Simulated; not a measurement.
# Cu: a two-dimensional strain map

The task, for Cu: map the energy over biaxial and axial strain.

Program: an electronic-structure code. Level of theory: DFT r2SCAN, scalar-relativistic, plane waves, PAW. These are calculated values, not measurements.

## (1) The system as given

Symmetry: Fm-3m, No. 225, cubic system. Conventional cell: a = 3.615 Å, b = 3.615 Å, c = 3.615 Å, α = 90.00°, β = 90.00°, γ = 90.00°. Cu (site symmetry m-3m) has 12 Cu at 2.56 Å in its first shell of neighbours.

Coordinates:

```
CELL_PARAMETERS angstrom
0.00000 1.80750 1.80750
1.80750 0.00000 1.80750
1.80750 1.80750 0.00000
ATOMIC_POSITIONS crystal
Cu 0.00000 0.00000 0.00000
```

The cell is taken as given, not relaxed at this level.

## (2) The reference cell

The reference gives a free energy of -6631.2347 eV, pressure -4.80 GPa, largest force 0.000 eV/Å and gap on the mesh none (metal). It was computed beforehand with the settings of the runs below.

## (3) Setting up a two-dimensional strain map

The cell is strained by p along both x and y and by q along z, with fractional coordinates fixed.

## (4) Point p = -0.080, q = -0.080

Input file input.yaml:

```yaml
crystal:
  lattice:
    - [0.0, 1.6629, 1.6629]
    - [1.6629, 0.0, 1.6629]
    - [1.6629, 1.6629, 0.0]
  atoms:
    - { symbol: Cu, position: [0.0, 0.0, 0.0] }
basis:
  ecutwfc: 500
kpoints:
  mp_grid: { grid: [22, 22, 22] }
hamiltonian:
  xc: r2scan
scf:
  occupations: { method: gaussian, width: 0.15 }
output:
  forces: true
  stress: true
  eigenvalues: true
```

The run is started by

```
$ dft run input.yaml --threads 1 --pin off --max-ram 2560MiB --backend cpu --events-out ev --progress --plain --runs-dir out
```

Standard output (excerpt; [...] marks lines left out):

```text
Warning: RAYON_NUM_THREADS=1 ignored (pool sized by the plan → 1); use --threads N
[...]
Pseudopotentials: kind: paw
Pseudopotential: Cu, paw, valence charge 19, recommended cutoff 500 eV (meta_gga), Cu.paw
Functional definition: r2SCAN
[...]
Crystal: 1 atoms, lattice volume = 9.197 Å³
Basis set: ecut = 500 eV, 259 PW (Γ), exchange–correlation on 72×72×72 points (64 copies of the dense FFT grid, shifted against one another)
Bands: 14, of which v1, the nominal top of the filled ones, is band 10 counted from 1 (9 counted from 0)
Symmetry: 48 space group operations
Space group: Fm-3m (ITA 225), of the structure as read, at distance tolerance 2.1e-5 Å
k-points: 328 of 10648
[...]
SCF iter   1: F=—  HF=-6630.905469 eV  |F-HF|=—  |Δ(HF+E_count)|=         —  Δρ=4.07e-2  dr2=7.95e-2  dr2_τ=9.42e-4  ethr=1.77e-3  ⟨swp⟩=5.0  Hψ=23633  notcnv=0
[...]
SCF iter   6: F=-6630.893704 eV  HF=-6630.893704 eV  |F-HF|=7.75e-9  |Δ(HF+E_count)|=   9.62e-7  Δρ=2.51e-5  dr2=4.29e-8  dr2_τ=6.22e-10  ethr=5.26e-10  ⟨swp⟩=6.0  Hψ=20948  notcnv=0
[...]
SCF converged after 6 iterations
Free energy (F): -6630.893704 eV
[...]
E sigma→0 (E₀):  -6630.892169 eV
Entropy (-TS):   -0.003069 eV (-3.069 meV/atom)
Fermi energy:    22.758347 eV
[...]
--- Forces (eV/Å), atoms counted from 1 ---
  atom   1  Cu    -0.00000000     0.00000000    -0.00000000
[...]
--- Stress (GPa, compression-positive) ---
       61.404861       0.000000       0.000000
        0.000000      61.404861      -0.000000
        0.000000      -0.000000      61.404861
  P = ⅓ Tr σ = 61.4049 GPa (614.049 kbar)
--- Band table (eV; the first three rows and the last of 328) ---
  k-point 0: bands = ["-94.5022", "-50.1679", "-50.1679", "-50.1679", "10.7833", "18.6249", "18.6249", "18.6249", "19.8462", "19.8462", "48.0855", "52.9731", "52.9731", "52.9731"]
[...]
```

It took 10 s on 1 thread of Intel Xeon at 2.50GHz (Skylake/Cascade Lake), shared host; peak memory 0.38 GiB.

## (5) Point p = -0.080, q = 0.000

Changes to input.yaml since step 4:

```diff
@@ -2,4 +2,4 @@
   lattice:
-    - [0.0, 1.6629, 1.6629]
-    - [1.6629, 0.0, 1.6629]
+    - [0.0, 1.6629, 1.8075]
+    - [1.6629, 0.0, 1.8075]
     - [1.6629, 1.6629, 0.0]
```

The run is started by

```
$ dft run input.yaml --threads 1 --pin off --max-ram 2560MiB --backend cpu --events-out ev --progress --plain --runs-dir out
```

Standard output (excerpt; [...] marks lines left out):

```text
Warning: RAYON_NUM_THREADS=1 ignored (pool sized by the plan → 1); use --threads N
[...]
Pseudopotentials: kind: paw
Pseudopotential: Cu, paw, valence charge 19, recommended cutoff 500 eV (meta_gga), Cu.paw
Functional definition: r2SCAN
[...]
Crystal: 1 atoms, lattice volume = 9.996 Å³
Basis set: ecut = 500 eV, 267 PW (Γ), exchange–correlation on 72×72×72 points (64 copies of the dense FFT grid, shifted against one another)
Bands: 14, of which v1, the nominal top of the filled ones, is band 10 counted from 1 (9 counted from 0)
Symmetry: 16 space group operations
Space group: I4/mmm (ITA 139), of the structure as read, at distance tolerance 2.2e-5 Å
k-points: 834 of 10648
[...]
SCF iter   1: F=—  HF=-6631.117789 eV  |F-HF|=—  |Δ(HF+E_count)|=         —  Δρ=4.03e-2  dr2=8.63e-2  dr2_τ=6.13e-4  ethr=1.77e-3  ⟨swp⟩=4.9  Hψ=59139  notcnv=0
[...]
SCF iter   6: F=-6631.103010 eV  HF=-6631.103010 eV  |F-HF|=1.78e-8  |Δ(HF+E_count)|=   1.28e-6  Δρ=2.37e-5  dr2=3.91e-8  dr2_τ=6.19e-10  ethr=5.26e-10  ⟨swp⟩=6.5  Hψ=54431  notcnv=0
[...]
SCF converged after 6 iterations
Free energy (F): -6631.103010 eV
[...]
E sigma→0 (E₀):  -6631.101598 eV
Entropy (-TS):   -0.002823 eV (-2.823 meV/atom)
Fermi energy:    20.522172 eV
[...]
--- Forces (eV/Å), atoms counted from 1 ---
  atom   1  Cu     0.00000000     0.00000000    -0.00000000
[...]
--- Stress (GPa, compression-positive) ---
       34.655570       0.000000       0.000000
        0.000000      34.655570       0.000000
        0.000000       0.000000      24.696584
  P = ⅓ Tr σ = 31.3359 GPa (313.359 kbar)
--- Band table (eV; the first three rows and the last of 834) ---
  k-point 0: bands = ["-96.4468", "-52.1565", "-52.1499", "-52.1499", "9.3298", "16.4064", "16.9583", "16.9583", "17.5296", "18.0803", "45.3743", "48.8721", "49.7236", "49.7236"]
[...]
```

Wall time 28 s (1 thread of Intel Xeon at 2.50GHz (Skylake/Cascade Lake), shared host); peak memory 0.47 GiB.

## (6) Point p = -0.080, q = 0.080

Changes to input.yaml since step 5:

```diff
@@ -2,4 +2,4 @@
   lattice:
-    - [0.0, 1.6629, 1.8075]
-    - [1.6629, 0.0, 1.8075]
+    - [0.0, 1.6629, 1.9521]
+    - [1.6629, 0.0, 1.9521]
     - [1.6629, 1.6629, 0.0]
```

The run is started by

```
$ dft run input.yaml --threads 1 --pin off --max-ram 2560MiB --backend cpu --events-out ev --progress --plain --runs-dir out
```

Standard output (excerpt; [...] marks lines left out):

```text
[...]
SCF converged after 6 iterations
Free energy (F): -6631.160772 eV
[...]
E sigma→0 (E₀):  -6631.159473 eV
Entropy (-TS):   -0.002598 eV (-2.598 meV/atom)
Fermi energy:    18.630011 eV
[...]
--- Forces (eV/Å), atoms counted from 1 ---
  atom   1  Cu     0.00000000     0.00000000     0.00000000
[...]
--- Stress (GPa, compression-positive) ---
       19.179640       0.000000       0.000000
        0.000000      19.179640       0.000000
        0.000000       0.000000      -0.350230
  P = ⅓ Tr σ = 12.6697 GPa (126.697 kbar)
--- Band table (eV; the first three rows and the last of 834) ---
  k-point 0: bands = ["-98.1094", "-53.8468", "-53.8371", "-53.8371", "8.1201", "14.5398", "15.5367", "15.5367", "15.5461", "16.5215", "43.2588", "45.4367", "46.8141", "46.8141"]
[...]
```

It took 30 s on 1 thread of Intel Xeon at 2.50GHz (Skylake/Cascade Lake), shared host; peak memory 0.48 GiB.

## (7) Point p = 0.000, q = -0.080

Changes to input.yaml since step 6:

```diff
@@ -2,5 +2,5 @@
   lattice:
-    - [0.0, 1.6629, 1.9521]
-    - [1.6629, 0.0, 1.9521]
-    - [1.6629, 1.6629, 0.0]
+    - [0.0, 1.8075, 1.6629]
+    - [1.8075, 0.0, 1.6629]
+    - [1.8075, 1.8075, 0.0]
   atoms:
```

The run is started by

```
$ dft run input.yaml --threads 1 --pin off --max-ram 2560MiB --backend cpu --events-out ev --progress --plain --runs-dir out
```

Standard output (excerpt; [...] marks lines left out):

```text
[...]
SCF converged after 7 iterations
Free energy (F): -6631.215344 eV
[...]
E sigma→0 (E₀):  -6631.213894 eV
Entropy (-TS):   -0.002900 eV (-2.900 meV/atom)
Fermi energy:    18.448537 eV
[...]
--- Forces (eV/Å), atoms counted from 1 ---
  atom   1  Cu    -0.00000000     0.00000000     0.00000000
[...]
--- Stress (GPa, compression-positive) ---
        8.401063       0.000000       0.000000
        0.000000       8.401063       0.000000
        0.000000      -0.000000      12.396385
  P = ⅓ Tr σ = 9.7328 GPa (97.328 kbar)
--- Band table (eV; the first three rows and the last of 834) ---
  k-point 0: bands = ["-98.2352", "-53.9738", "-53.9738", "-53.9693", "8.0155", "14.9125", "14.9125", "15.3352", "15.7381", "16.1637", "42.6577", "45.8709", "45.8709", "46.4802"]
[...]
```

Run time: 36 s. Hardware: 1 thread of Intel Xeon at 2.50GHz (Skylake/Cascade Lake), shared host; peak memory 0.48 GiB.

## (8) Point p = 0.000, q = 0.080

Changes to input.yaml since step 7:

```diff
@@ -2,4 +2,4 @@
   lattice:
-    - [0.0, 1.8075, 1.6629]
-    - [1.8075, 0.0, 1.6629]
+    - [0.0, 1.8075, 1.9521]
+    - [1.8075, 0.0, 1.9521]
     - [1.8075, 1.8075, 0.0]
```

The run is started by

```
$ dft run input.yaml --threads 1 --pin off --max-ram 2560MiB --backend cpu --events-out ev --progress --plain --runs-dir out
```

Standard output (excerpt; [...] marks lines left out):

```text
Warning: RAYON_NUM_THREADS=1 ignored (pool sized by the plan → 1); use --threads N
[...]
Pseudopotentials: kind: paw
Pseudopotential: Cu, paw, valence charge 19, recommended cutoff 500 eV (meta_gga), Cu.paw
Functional definition: r2SCAN
[...]
Crystal: 1 atoms, lattice volume = 12.755 Å³
Basis set: ecut = 500 eV, 331 PW (Γ), exchange–correlation on 80×80×80 points (64 copies of the dense FFT grid, shifted against one another)
Bands: 14, of which v1, the nominal top of the filled ones, is band 10 counted from 1 (9 counted from 0)
Symmetry: 16 space group operations
Space group: I4/mmm (ITA 139), of the structure as read, at distance tolerance 2.3e-5 Å
k-points: 834 of 10648
[...]
SCF iter   1: F=—  HF=-6631.190811 eV  |F-HF|=—  |Δ(HF+E_count)|=         —  Δρ=4.05e-2  dr2=1.16e-1  dr2_τ=1.06e-3  ethr=1.77e-3  ⟨swp⟩=5.0  Hψ=56931  notcnv=0
[...]
SCF iter   6: F=-6631.170203 eV  HF=-6631.170203 eV  |F-HF|=5.90e-8  |Δ(HF+E_count)|=   5.19e-6  Δρ=3.35e-5  dr2=8.24e-8  dr2_τ=1.12e-9  ethr=5.26e-10  ⟨swp⟩=4.8  Hψ=58513  notcnv=0
[...]
SCF converged after 6 iterations
Free energy (F): -6631.170203 eV
[...]
E sigma→0 (E₀):  -6631.168732 eV
Entropy (-TS):   -0.002941 eV (-2.941 meV/atom)
Fermi energy:    14.986814 eV
[...]
--- Forces (eV/Å), atoms counted from 1 ---
  atom   1  Cu    -0.00000000     0.00000000     0.00000000
[...]
--- Stress (GPa, compression-positive) ---
      -11.751556       0.000000       0.000000
        0.000000     -11.751556       0.000000
        0.000000       0.000000     -16.259492
  P = ⅓ Tr σ = -13.2542 GPa (-132.542 kbar)
--- Band table (eV; the first three rows and the last of 834) ---
  k-point 0: bands = ["-101.2735", "-57.0531", "-57.0524", "-57.0524", "5.8485", "11.8663", "12.2258", "12.2258", "12.6351", "12.9818", "37.8292", "39.9833", "40.0667", "40.0667"]
[...]
```

Wall time 36 s (1 thread of Intel Xeon at 2.50GHz (Skylake/Cascade Lake), shared host); peak memory 0.5 GiB.

## (9) At p = 0.080, q = -0.080

Changes to input.yaml since step 8:

```diff
@@ -2,5 +2,5 @@
   lattice:
-    - [0.0, 1.8075, 1.9521]
-    - [1.8075, 0.0, 1.9521]
-    - [1.8075, 1.8075, 0.0]
+    - [0.0, 1.9521, 1.6629]
+    - [1.9521, 0.0, 1.6629]
+    - [1.9521, 1.9521, 0.0]
   atoms:
```

The run is started by

```
$ dft run input.yaml --threads 1 --pin off --max-ram 2560MiB --backend cpu --events-out ev --progress --plain --runs-dir out
```

Standard output (excerpt; [...] marks lines left out):

```text
[...]
SCF converged after 7 iterations
Free energy (F): -6631.166596 eV
[...]
E sigma→0 (E₀):  -6631.164548 eV
Entropy (-TS):   -0.004096 eV (-4.096 meV/atom)
Fermi energy:    15.094710 eV
[...]
--- Forces (eV/Å), atoms counted from 1 ---
  atom   1  Cu    -0.00000000     0.00000000    -0.00000000
[...]
--- Stress (GPa, compression-positive) ---
      -13.386552       0.000000       0.000000
        0.000000     -13.386552      -0.000000
        0.000000       0.000000     -10.645290
  P = ⅓ Tr σ = -12.4728 GPa (-124.728 kbar)
--- Band table (eV; the first three rows and the last of 834) ---
  k-point 0: bands = ["-101.1584", "-56.9366", "-56.9366", "-56.9345", "5.9283", "12.0588", "12.0588", "12.5757", "12.6495", "13.1628", "38.4254", "40.3369", "40.3369", "40.8508"]
[...]
```

Wall time 39 s (1 thread of Intel Xeon at 2.50GHz (Skylake/Cascade Lake), shared host); peak memory 0.51 GiB.

## (10) Point p = 0.080, q = 0.000

Changes to input.yaml since step 9:

```diff
@@ -2,4 +2,4 @@
   lattice:
-    - [0.0, 1.9521, 1.6629]
-    - [1.9521, 0.0, 1.6629]
+    - [0.0, 1.9521, 1.8075]
+    - [1.9521, 0.0, 1.8075]
     - [1.9521, 1.9521, 0.0]
```

The run is started by

```
$ dft run input.yaml --threads 1 --pin off --max-ram 2560MiB --backend cpu --events-out ev --progress --plain --runs-dir out
```

Standard output (excerpt; [...] marks lines left out):

```text
Warning: RAYON_NUM_THREADS=1 ignored (pool sized by the plan → 1); use --threads N
[...]
Pseudopotentials: kind: paw
Pseudopotential: Cu, paw, valence charge 19, recommended cutoff 500 eV (meta_gga), Cu.paw
Functional definition: r2SCAN
[...]
Crystal: 1 atoms, lattice volume = 13.776 Å³
Basis set: ecut = 500 eV, 339 PW (Γ), exchange–correlation on 80×80×96 points (64 copies of the dense FFT grid, shifted against one another)
Bands: 14, of which v1, the nominal top of the filled ones, is band 10 counted from 1 (9 counted from 0)
Symmetry: 16 space group operations
Space group: I4/mmm (ITA 139), of the structure as read, at distance tolerance 2.4e-5 Å
k-points: 834 of 10648
[...]
SCF iter   1: F=—  HF=-6631.090794 eV  |F-HF|=—  |Δ(HF+E_count)|=         —  Δρ=4.06e-2  dr2=1.29e-1  dr2_τ=1.25e-3  ethr=1.77e-3  ⟨swp⟩=5.1  Hψ=56577  notcnv=0
[...]
SCF iter   7: F=-6631.068800 eV  HF=-6631.068800 eV  |F-HF|=6.41e-9  |Δ(HF+E_count)|=   7.41e-8  Δρ=8.04e-6  dr2=5.30e-9  dr2_τ=9.06e-11  ethr=5.26e-10  ⟨swp⟩=5.9  Hψ=50339  notcnv=0
[...]
SCF converged after 7 iterations
Free energy (F): -6631.068800 eV
[...]
E sigma→0 (E₀):  -6631.067066 eV
Entropy (-TS):   -0.003466 eV (-3.466 meV/atom)
Fermi energy:    13.518020 eV
[...]
--- Forces (eV/Å), atoms counted from 1 ---
  atom   1  Cu    -0.00000000     0.00000000     0.00000000
[...]
--- Stress (GPa, compression-positive) ---
      -19.427434      -0.000000       0.000000
       -0.000000     -19.427434      -0.000000
        0.000000       0.000000     -17.324454
  P = ⅓ Tr σ = -18.7264 GPa (-187.264 kbar)
--- Band table (eV; the first three rows and the last of 834) ---
  k-point 0: bands = ["-102.5575", "-58.3521", "-58.3521", "-58.3508", "4.9547", "10.7623", "10.7623", "11.0416", "11.3361", "11.6099", "35.7149", "37.3594", "37.3594", "37.3992"]
[...]
```

Run time: 42 s. Hardware: 1 thread of Intel Xeon at 2.50GHz (Skylake/Cascade Lake), shared host; peak memory 0.52 GiB.

## (11) At p = 0.080, q = 0.080

Changes to input.yaml since step 10:

```diff
@@ -2,4 +2,4 @@
   lattice:
-    - [0.0, 1.9521, 1.8075]
-    - [1.9521, 0.0, 1.8075]
+    - [0.0, 1.9521, 1.9521]
+    - [1.9521, 0.0, 1.9521]
     - [1.9521, 1.9521, 0.0]
```

The run is started by

```
$ dft run input.yaml --threads 1 --pin off --max-ram 2560MiB --backend cpu --events-out ev --progress --plain --runs-dir out
```

Standard output (excerpt; [...] marks lines left out):

```text
[...]
SCF converged after 7 iterations
Free energy (F): -6630.932884 eV
[...]
E sigma→0 (E₀):  -6630.931482 eV
Entropy (-TS):   -0.002803 eV (-2.803 meV/atom)
Fermi energy:    12.181536 eV
[...]
--- Forces (eV/Å), atoms counted from 1 ---
  atom   1  Cu    -0.00000000     0.00000000    -0.00000000
[...]
--- Stress (GPa, compression-positive) ---
      -21.855072       0.000000       0.000000
        0.000000     -21.855072       0.000000
        0.000000       0.000000     -21.855072
  P = ⅓ Tr σ = -21.8551 GPa (-218.551 kbar)
--- Band table (eV; the first three rows and the last of 328) ---
  k-point 0: bands = ["-103.7437", "-59.5503", "-59.5503", "-59.5503", "4.1444", "9.6868", "9.6868", "9.6868", "10.2517", "10.2517", "33.6013", "34.7643", "34.7643", "34.7643"]
[...]
```

It took 18 s on 1 thread of Intel Xeon at 2.50GHz (Skylake/Cascade Lake), shared host; peak memory 0.44 GiB.

## (12) Point p = -0.080, q = -0.040

Changes to input.yaml since step 11:

```diff
@@ -2,5 +2,5 @@
   lattice:
-    - [0.0, 1.9521, 1.9521]
-    - [1.9521, 0.0, 1.9521]
-    - [1.9521, 1.9521, 0.0]
+    - [0.0, 1.6629, 1.7352]
+    - [1.6629, 0.0, 1.7352]
+    - [1.6629, 1.6629, 0.0]
   atoms:
```

The run is started by

```
$ dft run input.yaml --threads 1 --pin off --max-ram 2560MiB --backend cpu --events-out ev --progress --plain --runs-dir out
```

Standard output (excerpt; [...] marks lines left out):

```text
Warning: RAYON_NUM_THREADS=1 ignored (pool sized by the plan → 1); use --threads N
[...]
Pseudopotentials: kind: paw
Pseudopotential: Cu, paw, valence charge 19, recommended cutoff 500 eV (meta_gga), Cu.paw
Functional definition: r2SCAN
[...]
Crystal: 1 atoms, lattice volume = 9.596 Å³
Basis set: ecut = 500 eV, 259 PW (Γ), exchange–correlation on 72×72×72 points (64 copies of the dense FFT grid, shifted against one another)
Bands: 14, of which v1, the nominal top of the filled ones, is band 10 counted from 1 (9 counted from 0)
Symmetry: 16 space group operations
Space group: I4/mmm (ITA 139), of the structure as read, at distance tolerance 2.1e-5 Å
k-points: 834 of 10648
[...]
SCF iter   1: F=—  HF=-6631.034819 eV  |F-HF|=—  |Δ(HF+E_count)|=         —  Δρ=4.05e-2  dr2=8.28e-2  dr2_τ=7.14e-4  ethr=1.77e-3  ⟨swp⟩=5.0  Hψ=59164  notcnv=0
[...]
SCF iter   6: F=-6631.021382 eV  HF=-6631.021382 eV  |F-HF|=1.44e-8  |Δ(HF+E_count)|=   1.09e-6  Δρ=2.64e-5  dr2=4.96e-8  dr2_τ=4.22e-10  ethr=5.26e-10  ⟨swp⟩=6.1  Hψ=53350  notcnv=0
[...]
SCF converged after 6 iterations
Free energy (F): -6631.021382 eV
[...]
E sigma→0 (E₀):  -6631.020016 eV
Entropy (-TS):   -0.002732 eV (-2.732 meV/atom)
Fermi energy:    21.588015 eV
[...]
--- Forces (eV/Å), atoms counted from 1 ---
  atom   1  Cu     0.00000000     0.00000000     0.00000000
[...]
--- Stress (GPa, compression-positive) ---
       46.242177       0.000000       0.000000
        0.000000      46.242177      -0.000000
        0.000000       0.000000      41.408320
  P = ⅓ Tr σ = 44.6309 GPa (446.309 kbar)
--- Band table (eV; the first three rows and the last of 834) ---
  k-point 0: bands = ["-95.5139", "-51.2040", "-51.2003", "-51.2003", "10.0222", "17.4659", "17.7555", "17.7555", "18.6435", "18.9353", "46.6431", "50.7982", "51.3080", "51.3080"]
[...]
```

Wall time 27 s (1 thread of Intel Xeon at 2.50GHz (Skylake/Cascade Lake), shared host); peak memory 0.46 GiB.

## (13) Point p = -0.080, q = 0.040

Changes to input.yaml since step 12:

```diff
@@ -2,4 +2,4 @@
   lattice:
-    - [0.0, 1.6629, 1.7352]
-    - [1.6629, 0.0, 1.7352]
+    - [0.0, 1.6629, 1.8798]
+    - [1.6629, 0.0, 1.8798]
     - [1.6629, 1.6629, 0.0]
```

The run is started by

```
$ dft run input.yaml --threads 1 --pin off --max-ram 2560MiB --backend cpu --events-out ev --progress --plain --runs-dir out
```

Standard output (excerpt; [...] marks lines left out):

```text
Warning: RAYON_NUM_THREADS=1 ignored (pool sized by the plan → 1); use --threads N
[...]
Pseudopotentials: kind: paw
Pseudopotential: Cu, paw, valence charge 19, recommended cutoff 500 eV (meta_gga), Cu.paw
Functional definition: r2SCAN
[...]
Crystal: 1 atoms, lattice volume = 10.396 Å³
Basis set: ecut = 500 eV, 275 PW (Γ), exchange–correlation on 80×80×72 points (64 copies of the dense FFT grid, shifted against one another)
Bands: 14, of which v1, the nominal top of the filled ones, is band 10 counted from 1 (9 counted from 0)
Symmetry: 16 space group operations
Space group: I4/mmm (ITA 139), of the structure as read, at distance tolerance 2.2e-5 Å
k-points: 834 of 10648
[...]
SCF iter   1: F=—  HF=-6631.163233 eV  |F-HF|=—  |Δ(HF+E_count)|=         —  Δρ=3.98e-2  dr2=8.82e-2  dr2_τ=5.95e-4  ethr=1.77e-3  ⟨swp⟩=5.0  Hψ=58424  notcnv=0
[...]
SCF iter   6: F=-6631.147619 eV  HF=-6631.147619 eV  |F-HF|=3.27e-8  |Δ(HF+E_count)|=   1.56e-6  Δρ=2.61e-5  dr2=4.63e-8  dr2_τ=7.46e-10  ethr=5.26e-10  ⟨swp⟩=6.8  Hψ=54709  notcnv=0
[...]
SCF converged after 6 iterations
Free energy (F): -6631.147619 eV
[...]
E sigma→0 (E₀):  -6631.146392 eV
Entropy (-TS):   -0.002454 eV (-2.454 meV/atom)
Fermi energy:    19.528057 eV
[...]
--- Forces (eV/Å), atoms counted from 1 ---
  atom   1  Cu    -0.00000000    -0.00000000    -0.00000000
[...]
--- Stress (GPa, compression-positive) ---
       25.577825       0.000000       0.000000
        0.000000      25.577825       0.000000
        0.000000       0.000000      11.272376
  P = ⅓ Tr σ = 20.8093 GPa (208.093 kbar)
--- Band table (eV; the first three rows and the last of 834) ---
  k-point 0: bands = ["-97.3114", "-53.0353", "-53.0285", "-53.0285", "8.6978", "15.4324", "16.2206", "16.2206", "16.4984", "17.2745", "44.2534", "47.1216", "48.2247", "48.2247"]
[...]
```

It took 31 s on 1 thread of Intel Xeon at 2.50GHz (Skylake/Cascade Lake), shared host; peak memory 0.47 GiB.

## (14) Point p = -0.040, q = -0.080

Changes to input.yaml since step 13:

```diff
@@ -2,5 +2,5 @@
   lattice:
-    - [0.0, 1.6629, 1.8798]
-    - [1.6629, 0.0, 1.8798]
-    - [1.6629, 1.6629, 0.0]
+    - [0.0, 1.7352, 1.6629]
+    - [1.7352, 0.0, 1.6629]
+    - [1.7352, 1.7352, 0.0]
   atoms:
```

The run is started by

```
$ dft run input.yaml --threads 1 --pin off --max-ram 2560MiB --backend cpu --events-out ev --progress --plain --runs-dir out
```

Standard output (excerpt; [...] marks lines left out):

```text
[...]
SCF converged after 6 iterations
Free energy (F): -6631.119107 eV
[...]
E sigma→0 (E₀):  -6631.117687 eV
Entropy (-TS):   -0.002840 eV (-2.840 meV/atom)
Fermi energy:    20.461267 eV
[...]
--- Forces (eV/Å), atoms counted from 1 ---
  atom   1  Cu     0.00000000     0.00000000    -0.00000000
[...]
--- Stress (GPa, compression-positive) ---
       29.436559       0.000000       0.000000
        0.000000      29.436559       0.000000
        0.000000       0.000000      32.444277
  P = ⅓ Tr σ = 30.4391 GPa (304.391 kbar)
--- Band table (eV; the first three rows and the last of 834) ---
  k-point 0: bands = ["-96.4830", "-52.1911", "-52.1911", "-52.1882", "9.2992", "16.6436", "16.6436", "16.8968", "17.6561", "17.9120", "45.1986", "49.1957", "49.1957", "49.6350"]
[...]
```

Wall time 30 s (1 thread of Intel Xeon at 2.50GHz (Skylake/Cascade Lake), shared host); peak memory 0.46 GiB.

(Continued in part 2 of 2.)
